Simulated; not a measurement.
# Al2O3: a O vacancy, part 2 of 4

What does a O vacancy do to the electrons of Al2O3? The defect is relaxed in a supercell and its densities are compared with the perfect crystal's.

DFT PBE, scalar-relativistic, plane waves, PAW. The steps go on from the part before.

### Step 3. Relaxing the defect cell


The input, input.yaml:

```yaml
crystal:
  lattice:
    - [-4.7605, -2.748476, 4.331867]
    - [4.7605, -2.748476, 4.331867]
    - [0.0, 5.496952, 4.331867]
  atoms:
    - { symbol: Al, position: [0.3575327885, 0.3499209478, 0.3511963112], spin: 0.5 }
    - { symbol: Al, position: [0.85216, 0.85216, 0.35216] }
    - { symbol: Al, position: [0.85216, 0.35216, 0.85216] }
    - { symbol: Al, position: [0.35216, 0.85216, 0.85216] }
    - { symbol: Al, position: [0.1496129815, 0.1471477664, 0.1519167847], spin: 0.5 }
    - { symbol: Al, position: [0.64784, 0.64784, 0.14784] }
    - { symbol: Al, position: [0.64784, 0.14784, 0.64784] }
    - { symbol: Al, position: [0.14784, 0.64784, 0.64784] }
    - { symbol: Al, position: [0.64784, 0.14784, 0.14784] }
    - { symbol: Al, position: [0.1483611117, 0.6494893349, 0.1573074814], spin: 0.5 }
    - { symbol: Al, position: [0.14784, 0.14784, 0.64784] }
    - { symbol: Al, position: [0.64784, 0.64784, 0.64784] }
    - { symbol: Al, position: [0.8536466444, 0.3663154702, 0.3536277094], spin: 0.5 }
    - { symbol: Al, position: [0.35216, 0.85216, 0.35216] }
    - { symbol: Al, position: [0.35216, 0.35216, 0.85216] }
    - { symbol: Al, position: [0.85216, 0.85216, 0.85216] }
    - { symbol: O, position: [0.59666, 0.90334, 0.25] }
    - { symbol: O, position: [0.59666, 0.40334, 0.75] }
    - { symbol: O, position: [0.09666, 0.90334, 0.75] }
    - { symbol: O, position: [0.2513108634, 0.0977304561, 0.4019546243] }
    - { symbol: O, position: [0.7492245253, 0.5982719093, 0.4055887245] }
    - { symbol: O, position: [0.75, 0.09666, 0.90334] }
    - { symbol: O, position: [0.2512833141, 0.5930250094, 0.9024053713] }
    - { symbol: O, position: [0.403461451, 0.2505439678, 0.0970828229] }
    - { symbol: O, position: [0.9062575756, 0.7491288181, 0.0924741092] }
    - { symbol: O, position: [0.9014892538, 0.2472829133, 0.5992585858] }
    - { symbol: O, position: [0.40334, 0.75, 0.59666] }
    - { symbol: O, position: [0.9069132535, 0.0936451564, 0.2552770029] }
    - { symbol: O, position: [0.409125477, 0.5932289156, 0.2551389718] }
    - { symbol: O, position: [0.40334, 0.09666, 0.75] }
    - { symbol: O, position: [0.90334, 0.59666, 0.75] }
    - { symbol: O, position: [0.7530877011, 0.4083083674, 0.1031032485] }
    - { symbol: O, position: [0.25, 0.90334, 0.09666] }
    - { symbol: O, position: [0.245618908, 0.4057043364, 0.6011422899] }
    - { symbol: O, position: [0.75, 0.90334, 0.59666] }
    - { symbol: O, position: [0.59666, 0.25, 0.40334] }
    - { symbol: O, position: [0.0952593607, 0.7545762485, 0.4071985037] }
    - { symbol: O, position: [0.0921754068, 0.2540442745, 0.9029039905] }
    - { symbol: O, position: [0.59666, 0.75, 0.90334] }
magnetization:
  spin_polarized: true
basis:
  ecutwfc: 420
  fft_grid_basis: typed
kpoints:
  mp_grid: { grid: [3, 3, 3] }
hamiltonian:
  xc: pbe
  pseudopotentials: { kind: paw }
scf:
  occupations: { method: gaussian, width: 0.05 }
output:
  forces: true
  stress: false
  eigenvalues: false
  bader: false
  write_density: false
  volumetric_format: npy
  populations: true
relax:
  adjacent_minimum: "off"
  max_steps: 30
  f_tol: 0.05
```

On the command line:

```
> dft run input.yaml --threads 4 --pin off --max-ram 10240MiB --backend cpu --events-out ev --progress --plain --runs-dir out
```

Log:

```text
settings of this run that can trade accuracy for cost: output.eigenvalues: false. Do not mix this run's numbers with those of runs without the same settings; the input reference describes each key
Warning: RAYON_NUM_THREADS=4 ignored (pool sized by the plan → 4); use --threads N
Engine: dft, aarch64-unknown-linux-gnu
Pseudopotentials: kind: paw
Pseudopotential: Al, paw, valence charge 3, recommended cutoff 420 eV (normal), Al.paw
Pseudopotential: O, paw, valence charge 6, recommended cutoff 420 eV (normal), O.paw
Functional definition: PBE
  parameter kappa = 0.804
  parameter beta = 0.06672455060314922
  exchange = pbe_x(kappa = kappa, mu = beta*pi^2/3)
  correlation = pbe_c(beta = beta)
Crystal: 39 atoms, lattice volume = 340.072 Å³
Basis set: ecut = 420 eV, 6681 PW (Γ), exchange–correlation on 96×96×96 points (8 copies of the dense FFT grid, shifted against one another)
Bands: 133, of which v1, the nominal top of the filled ones, is band 93 counted from 1 (92 counted from 0)
Symmetry: 1 space group operations
Space group: P1 (ITA 1), of the structure as read, at distance tolerance 7.0e-5 Å
Magnetic group: BNS 1.1 (UNI 1), of the structure as read, at distance tolerance 7.0e-5 Å
k-points: 14 of 27 (time reversal used)
Non-local potential: Al, projectors of the file, l = 0: 2, l = 1: 2, l = 2: 1
Non-local potential: O, projectors of the file, l = 0: 2, l = 1: 2, l = 2: 1
PAW form: soft (Blöchl's): semilocal exchange-correlation on the pseudo side does not see the compensation charge
PAW one-centre angular grid: Al, 110 points (default); XC on 64 Gauss nodes
PAW one-centre angular grid: O, 110 points (default); XC on 64 Gauss nodes
Initial density: superposition of atomic densities (chi_scale 0.1, normalization cell, long waves kept (reshape's long-wave potential 0.19 eV rms))
Starting moments: Σ|m| = 2 μB on 4 of 39 sites
Initial wavefunctions: pseudopotential atomic-orbital guess
Functional: x = pbe(κ = 0.804, μ = 0.2195149727645171), c = pbe(β = 0.06672455060314922)
SCF iter   1: F=—  HF=-21720.156781 eV  |F-HF|=—  |Δ(HF+E_count)|=         —  Δρ=6.31e-2 (↑6.19e-2 ↓6.31e-2)  dr2=5.04e1  dr2_m=7.68e-2  M=0.000 μB ∫|m|=0.311 μB  β_m=0.30  ethr=3.10e-3  ⟨swp⟩=6.5  Hψ=16383  notcnv=0  defer=512
preconditioner: auto → Resta (q_TF=auto, 2.467 Å⁻¹)  ε∞=3.3  [insulator: Δε(μ)=3.721 eV  Ē_g=18.193 eV  σ=0.050 eV  W_gap=1.00  n_scr=86 (ndim 8)  ℏωp=27.5 eV  f_vac=0.000  D(μ)=0.00/eV (n_scr^D=0)  ε∞_Penn≈3.3]
spin=Collinear: Resta preconditioning applied to the charge; magnetization (m = ρ↑ − ρ↓) channel mixes plain (no charge-response kernel on spin).
SCF iter   2: F=—  HF=-21708.923235 eV  |F-HF|=—  |Δ(HF+E_count)|=    1.12e1  Δρ=2.98e-2 (↑2.94e-2 ↓2.98e-2)  dr2=1.19e1  dr2_m=3.79e-2  M=0.000 μB ∫|m|=0.262 μB  β_m=0.30  ethr=3.10e-3  ⟨swp⟩=2.1  Hψ=6862  notcnv=0  defer=1008
SCF iter   3: F=—  HF=-21706.244649 eV  |F-HF|=—  |Δ(HF+E_count)|=    2.68e0  Δρ=1.62e-2 (↑1.62e-2 ↓1.62e-2)  dr2=1.61e0  dr2_m=1.85e-2  M=0.000 μB ∫|m|=0.220 μB  β_m=0.30  ethr=3.10e-3  ⟨swp⟩=2.0  Hψ=5975  notcnv=0  defer=1008
SCF iter   4: F=—  HF=-21706.141378 eV  |F-HF|=—  |Δ(HF+E_count)|=   1.03e-1  Δρ=2.28e-3 (↑2.27e-3 ↓2.28e-3)  dr2=1.95e-2  dr2_m=8.84e-3  M=0.000 μB ∫|m|=0.165 μB  β_m=0.30  ethr=8.65e-4  ⟨swp⟩=2.5  Hψ=4617  notcnv=0  defer=1008
SCF iter   5: F=—  HF=-21706.161271 eV  |F-HF|=—  |Δ(HF+E_count)|=   1.99e-2  Δρ=1.67e-3 (↑1.67e-3 ↓1.64e-3)  dr2=7.51e-3  dr2_m=4.65e-3  M=0.000 μB ∫|m|=0.128 μB  β_m=0.30  ethr=1.05e-5  ⟨swp⟩=2.6  Hψ=5585  notcnv=0  defer=1008
SCF iter   6: F=—  HF=-21706.172693 eV  |F-HF|=—  |Δ(HF+E_count)|=   1.14e-2  Δρ=9.53e-4 (↑9.31e-4 ↓9.53e-4)  dr2=6.68e-4  dr2_m=2.52e-3  M=0.000 μB ∫|m|=0.099 μB  β_m=0.30  ethr=4.04e-6  ⟨swp⟩=2.0  Hψ=4676  notcnv=0  defer=1008
Mixer restart at iter 6: flushing history
spin-set hold released at iteration 6 (site moments contracting): the magnetisation degrees of freedom join the quasi-Newton model from the next iteration; the mixer history was flushed
SCF iter   7: F=—  HF=-21706.176026 eV  |F-HF|=—  |Δ(HF+E_count)|=   3.33e-3  Δρ=7.05e-4 (↑6.90e-4 ↓7.05e-4)  dr2=3.43e-4  dr2_m=1.40e-3  M=0.000 μB ∫|m|=0.077 μB  β_m=0.65  ethr=3.59e-7  ⟨swp⟩=2.1  Hψ=4792  notcnv=0  defer=1008
SCF iter   8: F=—  HF=-21706.180377 eV  |F-HF|=—  |Δ(HF+E_count)|=   4.35e-3  Δρ=1.59e-4 (↑1.59e-4 ↓1.46e-4)  dr2=6.35e-5  dr2_m=5.38e-5  M=0.000 μB ∫|m|=0.012 μB  β_m=0.69  ethr=1.85e-7  ⟨swp⟩=3.8  Hψ=7359  notcnv=0  defer=1008
SCF iter   9: F=—  HF=-21706.180427 eV  |F-HF|=—  |Δ(HF+E_count)|=   5.04e-5  Δρ=6.57e-5 (↑6.57e-5 ↓6.30e-5)  dr2=8.80e-6  dr2_m=1.04e-5  M=0.000 μB ∫|m|=0.004 μB  β_m=0.80  ethr=3.36e-8  ⟨swp⟩=4.0  Hψ=9374  notcnv=0
SCF iter  10: F=—  HF=-21706.180434 eV  |F-HF|=—  |Δ(HF+E_count)|=   6.52e-6  Δρ=1.96e-5 (↑1.16e-5 ↓1.96e-5)  dr2=1.27e-6  dr2_m=3.88e-7  M=0.000 μB ∫|m|=0.001 μB  β_m=0.69  ethr=4.73e-9  ⟨swp⟩=3.0  Hψ=8071  notcnv=0
SCF iter  11: F=-21706.180434 eV  HF=-21706.180434 eV  |F-HF|=5.82e-8  |Δ(HF+E_count)|=   1.20e-7  Δρ=2.89e-6 (↑2.89e-6 ↓2.78e-6)  dr2=7.52e-8  dr2_m=1.07e-8  M=0.000 μB ∫|m|=0.000 μB  ethr=6.81e-10  ⟨swp⟩=2.0  Hψ=6440  notcnv=0
WARN: the starting moments were not kept: the SCF closed with an absolute magnetisation of 1.9e-4 μB, where they sum to 2 μB in size (4 sites). That is at most 0.1 of that sum. Measured as dr2_m measures the in/out step, that magnetisation stands 1.5e-9 eV from none, at or under the dr2_threshold of 6.3e-5 eV: it is no larger than a step whose dr2_m would equal this threshold. The system may hold no moment; this SCF shows only that its start led to no more than that. To try another start: raise the starting moments (crystal.atoms[].spin, magnetization.per_species, magnetization.initial_magnetization, or on a non-collinear deck that types none of these the spinor_matrix: blocks that start its atoms; where the total moment is fixed, keep their sum and leave initial_magnetization as it is; typed ones take the place of any that the run laid by itself, positive ones on a crystal's lanthanoids without a Hubbard term where scf.initial_density.shell_occupations: [] is typed) or, if the notice of its spin-set hold's release reads "site moments contracting" or "site moments show no strong build", lengthen the hold (scf.mixing.spin_hold: { on: { confirm: 4 } }). Each may lead to a state that holds a moment. A second SCF, from the converged charge density, with the starting moments and any scf.initial_density.shell_occupations laid on it anew, would have followed, and was not run: the deck does not ask for one (magnetization.retry_lost_moments is false, the default). To let it run, set magnetization.retry_lost_moments: true and run the deck again, where that key's refused combinations let it; where memory then withholds it, that run's warning says so.
SCF 1 converged in 11 iterations: F = -21706.180434 eV  dr2 = 7.52e-8
relax step   1: F+E_penalty+E_count = -21706.18043389 eV  Δ(F+E_penalty+E_count) = +0.000e0 eV  max|allowed force component| = 1.962e0 eV/Å  Δτ_max = 0.0000 Å  (11 SCF iters, dr2 threshold 6.25e-5 eV, accepted)
[... 12 lines left out ...]
relax step   2: F+E_penalty+E_count = -21706.42952989 eV  Δ(F+E_penalty+E_count) = -2.491e-1 eV  max|allowed force component| = 1.215e0 eV/Å  Δτ_max = 0.0512 Å  (4 SCF iters, dr2 threshold 1.00e-4 eV, accepted)
[... 9 lines left out ...]
relax step   3: F+E_penalty+E_count = -21706.57471153 eV  Δ(F+E_penalty+E_count) = -1.452e-1 eV  max|allowed force component| = 1.027e-1 eV/Å  Δτ_max = 0.0699 Å  (5 SCF iters, dr2 threshold 9.22e-5 eV, accepted)
[... 12 lines left out ...]
relax step   4: F+E_penalty+E_count = -21706.57729743 eV  Δ(F+E_penalty+E_count) = -2.586e-3 eV  max|allowed force component| = 2.598e-2 eV/Å  Δτ_max = 0.0175 Å  (7 SCF iters, accepted)
SCF converged after 7 iterations
Magnetization: 0.0000 μB (93.0000 up, 93.0000 down)
Absolute magnetization: 0.0000 μB (∫|ρ↑−ρ↓|, with the PAW one-centre terms)
Spin contamination: 0.0000 ħ² per cell (⟨S²⟩ above its minimum at these occupations)
Per-site moments (μB) at R_I (Å): [(-4.730027166388302e-7, 0.7590946111817688), (-2.1508195666556718e-8, 0.7647945701624409), (-6.05974606768839e-9, 0.7638387531359541), (-6.886613182830063e-9, 0.7605083271599375), (-4.143938319108656e-7, 0.7589860654800591), (-2.3511705214129963e-8, 0.764766585573594), (-3.2690986379456274e-9, 0.7604489666892824), (-1.628966839117548e-9, 0.7638763678070745), (-2.317274813519081e-8, 0.7681037679335209), (7.18567914896858e-7, 0.7722389799119993), (8.11846192151684e-9, 0.7638495227490909), (7.1490859760634835e-9, 0.7656164495167899), (5.843087119643898e-7, 0.7721956524583911), (-2.936336320636988e-8, 0.7680276979818811), (-1.2664152083848106e-9, 0.7638040063011892), (9.213228155843973e-9, 0.765689476745166), (-1.2690950839266646e-8, 0.7680276979818811), (4.492039722572737e-9, 0.764585750811302), (3.824140078295161e-9, 0.7646186172965697), (-6.759076683567234e-7, 0.7654427162210057), (3.2273548224674177e-7, 0.7663569888214194), (-1.0646558440615466e-8, 0.7658088982511936), (6.49811476875253e-8, 0.7638040063011892), (-6.171145041346983e-7, 0.7654199760440993), (3.079142516338093e-7, 0.7663778385495488), (2.1128810153951212e-8, 0.7638495227490909), (-9.724044334306643e-9, 0.7658036926320825), (-1.5327773833340943e-7, 0.7624078858842264), (-1.3870459970287596e-7, 0.7622947749173097), (-7.605994108111332e-9, 0.7711272734480715), (1.346155097963374e-8, 0.7646692670226468), (3.9922502406915676e-7, 0.7638387531359541), (1.9700240606869728e-7, 0.7589860654800591), (-1.454496678744099e-7, 0.7640229311287143), (-1.4706627727357461e-9, 0.7653235073612299), (1.1586194857192618e-7, 0.7590946111817688), (3.3444722345812785e-7, 0.7638763678070745), (-6.143441412046395e-8, 0.7640410474440529), (-2.566794208881059e-9, 0.7652027066834576)]
Free energy (F): -21706.577297 eV
Harris-Foulkes:  -21706.577297 eV  (|F-HF|=8.55e-10)
Internal energy: -21706.577297 eV  (E = F + TS)
E sigma→0 (E₀):  -21706.577297 eV
Fermi energy:    12.029258 eV
--- Per-component energies (eV) ---
  E_band       = 230.510553
  E_kinetic    = 4552.385939
  E_local      = -7911.852857  (includes V_loc(G=0)·N_el)
  E_nonlocal   = 1250.109550
  E_hartree    = 2964.432980
  E_xc         = -2378.476187
  E_vxc        = -2691.369789  (∫ρ·V_xc dr)
  E_paw        = -11128.802352  (= ΣΔE_a)
  E_vpaw       = -897.686636  (= ΣTr[D̂ρ^β])
  E_aug_tail   = 0.058083  (compensation charges beyond the density's cutoff)
  E_ewald      = -9054.432453
  E_smearing   = -0.000000  (= −TS)
  E_closure    = 0.000000  (closes the sum)
  Σ components = -21706.577297   (vs F -21706.577297, Δ=0.00e0)
--- Forces (eV/Å), atoms counted from 1 ---
  atom   1  Al    -0.02399724     0.00320515     0.02014749
  atom   2  Al    -0.00596808     0.00080867    -0.00332218
  atom   3  Al     0.00369101    -0.00260394     0.00247339
  atom   4  Al     0.00535628     0.00792361     0.00092241
  atom   5  Al    -0.01792260    -0.00306927    -0.02598401
  atom   6  Al    -0.00703583    -0.00642917     0.00855860
  atom   7  Al     0.00084233    -0.00404221    -0.00088663
  atom   8  Al     0.00830618     0.00412101     0.00038627
  atom   9  Al    -0.00196777    -0.00194783     0.00276012
  atom  10  Al     0.01774872    -0.01980698    -0.00102576
  atom  11  Al    -0.00452529     0.00554436    -0.00030488
  atom  12  Al    -0.00533386    -0.00388727     0.00837440
  atom  13  Al     0.01609355     0.01667734    -0.00455661
  atom  14  Al     0.00035846    -0.00100132    -0.00324602
  atom  15  Al    -0.00419853    -0.00096493    -0.00207085
  atom  16  Al    -0.00700937     0.00400513     0.00013135
  atom  17  O     -0.00250857    -0.00014351     0.00204880
  atom  18  O      0.00110032    -0.00048319     0.00239262
  atom  19  O     -0.00063651    -0.00282853    -0.00305227
  atom  20  O      0.02307839    -0.01259041     0.00186906
  atom  21  O     -0.00913754     0.00420300    -0.00456298
  atom  22  O      0.00383704     0.00230169     0.00262841
  atom  23  O     -0.00225525     0.01504302    -0.00363441
  atom  24  O      0.02144145     0.01244223    -0.00056562
  atom  25  O     -0.01254706     0.00097290     0.00472191
  atom  26  O     -0.00165261    -0.01393064     0.00583162
  atom  27  O     -0.00062075    -0.00178339    -0.00372010
  atom  28  O      0.00351213    -0.01622485     0.01749281
  atom  29  O      0.00010577     0.01434695    -0.01606165
  atom  30  O      0.00681468    -0.00224471    -0.00085239
  atom  31  O     -0.00083918    -0.00095556    -0.00050224
  atom  32  O     -0.00941265     0.00217211     0.00746824
  atom  33  O      0.00234252     0.00609072     0.00071863
  atom  34  O      0.00648372    -0.01192258    -0.01274745
  atom  35  O      0.00085699    -0.00033536    -0.00295519
  atom  36  O      0.00517103    -0.00331764    -0.00028868
  atom  37  O     -0.01416819    -0.00028629    -0.01237685
  atom  38  O      0.00838429     0.00749444     0.01381619
  atom  39  O     -0.00380294     0.00344598    -0.00003841
  max |Σ_I F_I| component: 1.50e-5 eV/Å
--- Relaxed structure (4 steps of the walk, 4 accepted, 0 SCFs on fresh bases) ---
  F+E_penalty+E_count = -21706.57729743 eV   max|allowed force component| = 2.598e-2 eV/Å
  atoms:
    - { symbol: Al, position: [0.3550346199833216, 0.3513137287676547, 0.35389194420361925] }
    - { symbol: Al, position: [0.8522322884550765, 0.852622684421969, 0.35289878227926497] }
    - { symbol: Al, position: [0.8521271748578918, 0.35308534897451926, 0.8522167188355945] }
    - { symbol: Al, position: [0.35073323183148647, 0.8519613021805224, 0.8556761376371574] }
    - { symbol: Al, position: [0.1496003143696886, 0.1457634754734525, 0.1480767955724114] }
    - { symbol: Al, position: [0.6481742136858251, 0.6485547621376434, 0.14899696350476366] }
    - { symbol: Al, position: [0.6488694616457973, 0.15012787149882106, 0.6462075439738668] }
    - { symbol: Al, position: [0.14772055106403992, 0.6487069596613768, 0.6497104558477402] }
    - { symbol: Al, position: [0.6495577282114025, 0.15022837788711418, 0.15083763943194117] }
    - { symbol: Al, position: [0.14277555479709986, 0.6324021148749328, 0.15477922123385743] }
    - { symbol: Al, position: [0.14833016798087778, 0.14839509658377997, 0.6491267980952526] }
    - { symbol: Al, position: [0.647428569476483, 0.6492204699898168, 0.6485784151772711] }
    - { symbol: Al, position: [0.868554866143426, 0.3580729195936535, 0.3471623321987108] }
    - { symbol: Al, position: [0.35061676657469154, 0.8512898952920047, 0.3511234249334471] }
    - { symbol: Al, position: [0.3524351145417328, 0.3525232431360478, 0.8528265997020008] }
    - { symbol: Al, position: [0.8515392613999857, 0.8533831207411645, 0.8532767816088406] }
    - { symbol: O, position: [0.5964835423987274, 0.904323893449319, 0.25095034502880614] }
    - { symbol: O, position: [0.5965364326095526, 0.4041774366317441, 0.7501718304933698] }
    - { symbol: O, position: [0.09663798425462694, 0.9042905049776284, 0.7517798826496288] }
    - { symbol: O, position: [0.24880896735445462, 0.09943939799426066, 0.4032989315403669] }
    - { symbol: O, position: [0.750465909175146, 0.5980552765867374, 0.40380340430675477] }
    - { symbol: O, position: [0.7499628274724626, 0.09848803527608063, 0.904235431273063] }
    - { symbol: O, position: [0.2491390577850674, 0.595938958504664, 0.9051361661982247] }
    - { symbol: O, position: [0.40139917969120575, 0.25207152750858886, 0.09865254902821868] }
    - { symbol: O, position: [0.9027665794602735, 0.7504199822286006, 0.09806873663571325] }
    - { symbol: O, position: [0.9049032130319709, 0.25168311728889026, 0.5967832945336498] }
    - { symbol: O, position: [0.402340359313063, 0.7508962785462107, 0.5976903466650267] }
    - { symbol: O, position: [0.905131218501968, 0.097784249908968, 0.24991121018593404] }
    - { symbol: O, position: [0.40301508406167674, 0.5957356199943937, 0.2520459011648345] }
    - { symbol: O, position: [0.4031727476553422, 0.09767081729998106, 0.7509863835558872] }
    - { symbol: O, position: [0.9028974795542538, 0.5979083707160098, 0.7509560234385144] }
    - { symbol: O, position: [0.7509464757641525, 0.40463015101048805, 0.09655088832882475] }
    - { symbol: O, position: [0.2501897991605265, 0.9023958508459937, 0.09923667614693421] }
    - { symbol: O, position: [0.24900997129480157, 0.40387747748171116, 0.596381971769023] }
    - { symbol: O, position: [0.750279126505936, 0.9045673648950662, 0.5975840627407453] }
    - { symbol: O, position: [0.5984422988677602, 0.2506721990346299, 0.40266800268083325] }
    - { symbol: O, position: [0.09620554530980979, 0.7499997735655064, 0.40539113441788804] }
    - { symbol: O, position: [0.09695962590474916, 0.25177770213835776, 0.9055963907762723] }
    - { symbol: O, position: [0.5962573062536437, 0.7505885350016942, 0.9043104142057441] }
--- Löwdin populations: 39 sites ---
  site symbol       q [e]    m [muB]
     0     Al      1.8289    -0.0000
     1     Al      1.7105    -0.0000
     2     Al      1.7100    -0.0000
     3     Al      1.7124     0.0000
     4     Al      1.8288    -0.0000
     5     Al      1.7105    -0.0000
     6     Al      1.7124     0.0000
     7     Al      1.7100     0.0000
     8     Al      1.7138    -0.0000
     9     Al      1.9679     0.0000
    10     Al      1.7099     0.0000
    11     Al      1.7097     0.0000
    12     Al      1.9682     0.0000
    13     Al      1.7138    -0.0000
    14     Al      1.7099    -0.0000
    15     Al      1.7098     0.0000
    16      O      6.7962    -0.0000
    17      O      6.7988     0.0000
    18      O      6.7988     0.0000
    19      O      6.7971    -0.0000
    20      O      6.7952     0.0000
    21      O      6.7976    -0.0000
    22      O      6.7957     0.0000
    23      O      6.7971    -0.0000
    24      O      6.7952     0.0000
    25      O      6.7957    -0.0000
    26      O      6.7977    -0.0000
    27      O      6.7973    -0.0000
    28      O      6.7973    -0.0000
    29      O      6.7970    -0.0000
    30      O      6.8004     0.0000
    31      O      6.7984     0.0000
    32      O      6.8067     0.0000
    33      O      6.7996    -0.0000
    34      O      6.7992    -0.0000
    35      O      6.8067     0.0000
    36      O      6.7984     0.0000
    37      O      6.7996    -0.0000
    38      O      6.7992    -0.0000
  spilling = 0.008109 (of n_electrons = 186.000000)
settings of this run that can trade accuracy for cost: output.eigenvalues: false. Do not mix this run's numbers with those of runs without the same settings; the input reference describes each key
```

Wall time 2.1 min (4 threads of Arm Neoverse V1, shared host); peak memory 1.7 GiB.

```csv
step,energy from step 1 (eV),largest force component (eV/Å)
1,0.000,1.962
2,-0.249,1.215
3,-0.394,0.103
4,-0.397,0.026
```

(Continued in part 3 of 4.)
